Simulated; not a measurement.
# The Lu-Tl system: small convex hull in Python

A script is to give a small convex hull; the system is the Lu-Tl system.

All numbers are computed with an electronic-structure code through its Python package. Level of theory: DFT PBEsol, plane waves, PAW.

### Step 1. The structure

LuTl P4/mmm: Symmetry: P4/mmm, No. 123, tetragonal system. Conventional cell: a = 3.595 Å, b = 3.595 Å, c = 3.942 Å, α = 90.00°, β = 90.00°, γ = 90.00°. Lu (site symmetry 4/mmm) is surrounded by 8 Tl at 3.22 Å and 4 Lu at 3.59 Å. Tl (site symmetry 4/mmm) is surrounded by 8 Lu at 3.22 Å and 4 Tl at 3.59 Å.

LuTl3 Pm-3m: The structure is cubic, space group Pm-3m (No. 221). Conventional cell: a = 4.638 Å, b = 4.638 Å, c = 4.638 Å, α = 90.00°, β = 90.00°, γ = 90.00°. Around Lu (site symmetry m-3m) lie 12 Tl at 3.28 Å. Tl (site symmetry 4/mmm) has 4 Lu at 3.28 Å and 8 Tl at 3.28 Å as nearest neighbours.

Lu P6_3/mmc: The structure is hexagonal, space group P6_3/mmc (No. 194). The conventional cell has a = 3.503 Å, b = 3.503 Å, c = 5.551 Å, α = 90.00°, β = 90.00°, γ = 120.00°. Around Lu (site symmetry -6m2) lie 12 Lu at 3.43 to 3.50 Å.

Tl P6_3/mmc: The structure is hexagonal, space group P6_3/mmc (No. 194). The conventional cell has a = 3.456 Å, b = 3.456 Å, c = 5.525 Å, α = 90.00°, β = 90.00°, γ = 120.00°. Around Tl (site symmetry -6m2) lie 12 Tl at 3.41 to 3.46 Å.

Input file lutl_lutl_p4_mmm.extxyz:

```xyz
2
Lattice="3.59487201 0.0 0.0 0.0 3.59487201 0.0 0.0 0.0 3.94150676" Properties=species:S:1:pos:R:3 pbc="T T T"
Lu    0.00000000    0.00000000    0.00000000
Tl    1.79743601    1.79743601    1.97075338
```

Input file lutl_lutl3_pm_3m.extxyz:

```xyz
4
Lattice="4.638 0.0 0.0 0.0 4.638 0.0 0.0 0.0 4.638" Properties=species:S:1:pos:R:3 pbc="T T T"
Lu    0.00000000    0.00000000    0.00000000
Tl    0.00000000    2.31900000    2.31900000
Tl    2.31900000    0.00000000    2.31900000
Tl    2.31900000    2.31900000    0.00000000
```

lutl_lu.vasp, read by the script:

```text
Lu
1.0
   3.50310000    0.00000000    0.00000000
  -1.75155000    3.03377359    0.00000000
   0.00000000    0.00000000    5.55090000
Lu
2
Direct
   0.33333333    0.66666667    0.25000000
   0.66666667    0.33333333    0.75000000
```

The script reads lutl_tl.vasp:

```text
Tl
1.0
   3.45600000    0.00000000    0.00000000
  -1.72800000    2.99298380    0.00000000
   0.00000000    0.00000000    5.52500000
Tl
2
Direct
   0.33333333    0.66666667    0.25000000
   0.66666667    0.33333333    0.75000000
```

### Step 2. Script

File run_hull.py:

```python
'''Convex hull of a few Lu-Tl phases, after relaxing atoms and volume at fixed cell shape.'''

from collections import Counter
import warnings

import dft as az
from ase.io import read
from pymatgen.analysis.phase_diagram import PDEntry, PhaseDiagram
from pymatgen.core import Composition


def solve(name, crystal):
    calc = crystal.calculation()
    calc = calc.basis(510)
    calc = calc.functional('PBEsol')
    calc = calc.kpoints(spacing=0.3)
    calc = calc.occupations('gaussian', width=0.05)
    calc = calc.relax(force_tolerance=0.02, max_steps=60, fix_cell=['shape'])
    return calc.run(threads=1)


def counts(outcome):
    return Counter(site.symbol for site in outcome.lattice.sites)

warnings.simplefilter('ignore')

phases = {}
lutl_p4_mmm = az.Crystal.from_extxyz('lutl_lutl_p4_mmm.extxyz')
phases['LuTl P4/mmm'] = lutl_p4_mmm
lutl3_pm_3m = az.Crystal.from_extxyz('lutl_lutl3_pm_3m.extxyz')
phases['LuTl3 Pm-3m'] = lutl3_pm_3m
atoms = read('lutl_lu.vasp', format='vasp')
lu = az.Crystal.from_ase(atoms)
phases['Lu'] = lu
atoms = read('lutl_tl.vasp', format='vasp')
tl = az.Crystal.from_ase(atoms)
phases['Tl'] = tl

done = {name: solve(name, crystal) for name, crystal in phases.items()}

entries = [PDEntry(Composition(dict(counts(o))), o.report['energy_sigma0_ev'], name=name) for name, o in done.items()]
diagram = PhaseDiagram(entries)
rows = [(e.name, e.composition.get_atomic_fraction('Tl'), diagram.get_form_energy_per_atom(e), diagram.get_e_above_hull(e)) for e in entries]
rows.sort(key=lambda row: row[1])
print('     phase       x(Tl)  E_form (eV/atom)  above hull (eV/atom)')
for row in rows:
    print(f'{str(row[0]):>10}  {row[1]:10.3f}  {row[2]:16.4f}  {row[3]:20.4f}')
print('on the hull of these phases:', ', '.join(row[0] for row in rows if row[3] < 1e-6))
```

### Step 3. The run

The run is started by

```console
> python run_hull.py
```

Output:

```text
     phase       x(Tl)  E_form (eV/atom)  above hull (eV/atom)
        Lu       0.000            0.0000                0.0000
LuTl P4/mmm       0.500           -0.3155                0.0000
LuTl3 Pm-3m       0.750           -0.2293                0.0000
        Tl       1.000            0.0000                0.0000
on the hull of these phases: Lu, LuTl P4/mmm, LuTl3 Pm-3m, Tl
```

It took 48 s on 1 thread of Arm Neoverse V2, shared host; peak memory 0.59 GiB.

### Step 4. What each run gave

From the records of these 4 runs:

```
run           system  space group at the end  energy (eV/atom)  from the elements (meV/atom)  final volume (Å³/atom)  pressure (GPa)  SCF cycles in all  CPU time (s)
  1   LuTl (2 atoms)                  P4/mmm       -12953.8809                        -315.5                   24.86            0.00                 29            16
  2  LuTl3 (4 atoms)                   Pm-3m       -12124.8322                        -229.3                   25.10            0.00                 25            11
  3     Lu (2 atoms)                P6_3/mmc       -14611.4905                           0.0                   27.48            0.00                 29            15
  4     Tl (2 atoms)                P6_3/mmc       -11295.6404                           0.0                   28.64            0.01                 13           3.8
```

Energies are extrapolated to zero smearing width, as in the script. Totals carry meaning only in balanced differences at one level of theory.

### Step 5. Path of the relaxation of run 1

The steps of the relaxation:

```csv
step,E - E(step 1) (eV/cell),largest force component (eV/Å),pressure (GPa),volume (Å³)
1,0.0000,0.0000,-1.43,50.94
2,-0.0048,0.0000,0.53,49.27
3,-0.0056,0.0000,0.00,49.71
4,-0.0055,0.0000,0.00,49.71
```

Step 1 is the start. Step 4 repeats the geometry before it on a plane-wave basis chosen anew for that cell, so its energy need not be comparable with the rows above.

|  | before | after | change |
| --- | --- | --- | --- |
| a (Å) | 3.595 | 3.566 | -0.8 % |
| b (Å) | 3.595 | 3.566 | -0.8 % |
| c (Å) | 3.942 | 3.910 | -0.8 % |
| volume (Å³/atom) | 25.47 | 24.86 | -2.4 % |
| shortest distance (Å) | 3.216 | 3.190 | -0.8 % |
| space group (0.01 Å) | P4/mmm | P4/mmm | same |

The run keeps the 16 symmetry operations of the start, so it could not have lowered the symmetry.

### Step 6. How the relaxation of run 4 went

Relaxation path:

| step | E - E(step 1) (eV/cell) | largest force component (eV/Å) | pressure (GPa) | volume (Å³) |
| --- | --- | --- | --- | --- |
| 1 | 0.0000 | 0.0000 | 0.09 | 57.15 |
| 2 | 0.0000 | 0.0000 | 0.01 | 57.27 |
| 3 | 0.0000 | 0.0000 | 0.01 | 57.27 |

Step 1 is the start. Step 3 repeats the geometry before it on a plane-wave basis chosen anew for that cell, so its energy need not be comparable with the rows above.

|  | before | after | change |
| --- | --- | --- | --- |
| a (Å) | 3.456 | 3.458 | +0.1 % |
| b (Å) | 3.456 | 3.458 | +0.1 % |
| c (Å) | 5.525 | 5.529 | +0.1 % |
| volume (Å³/atom) | 28.57 | 28.64 | +0.2 % |
| shortest distance (Å) | 3.408 | 3.410 | +0.1 % |
| space group (0.01 Å) | P6_3/mmc | P6_3/mmc | same |

The run keeps the 24 symmetry operations of the start, so it could not have lowered the symmetry.

### Step 7. Outcome

| quantity | value |
| --- | --- |
| on the hull of these phases | Lu, LuTl P4/mmm, LuTl3 Pm-3m, Tl |
| runs compared | 4 |
| energy of LuTl (run 1) from the elements | -315 meV/atom |
| energy of LuTl3 (run 2) from the elements | -229 meV/atom |

In words: Among these few phases the hull runs through Lu, LuTl P4/mmm, LuTl3 Pm-3m, Tl; other phases, not tried, may lie lower. LuTl lies 315 meV/atom below its elements, the most of the cells tried. In run 1, over 2 moves the cell shrank by 2.4 % in volume, and the space group stayed P4/mmm. In run 4, over 1 move the cell grew by 0.2 % in volume, and the space group stayed P6_3/mmc. Reading the output:
- Atoms and volume are relaxed with the cell's shape held, which in cells of lower than cubic symmetry can hide stresses and shift volumes.
- Spin-orbit coupling, which matters for elements this heavy, is left out.
- Differences under about 15 meV an atom lie within the error of mesh and functional, so such verdicts may flip; only the cells listed enter the hull.
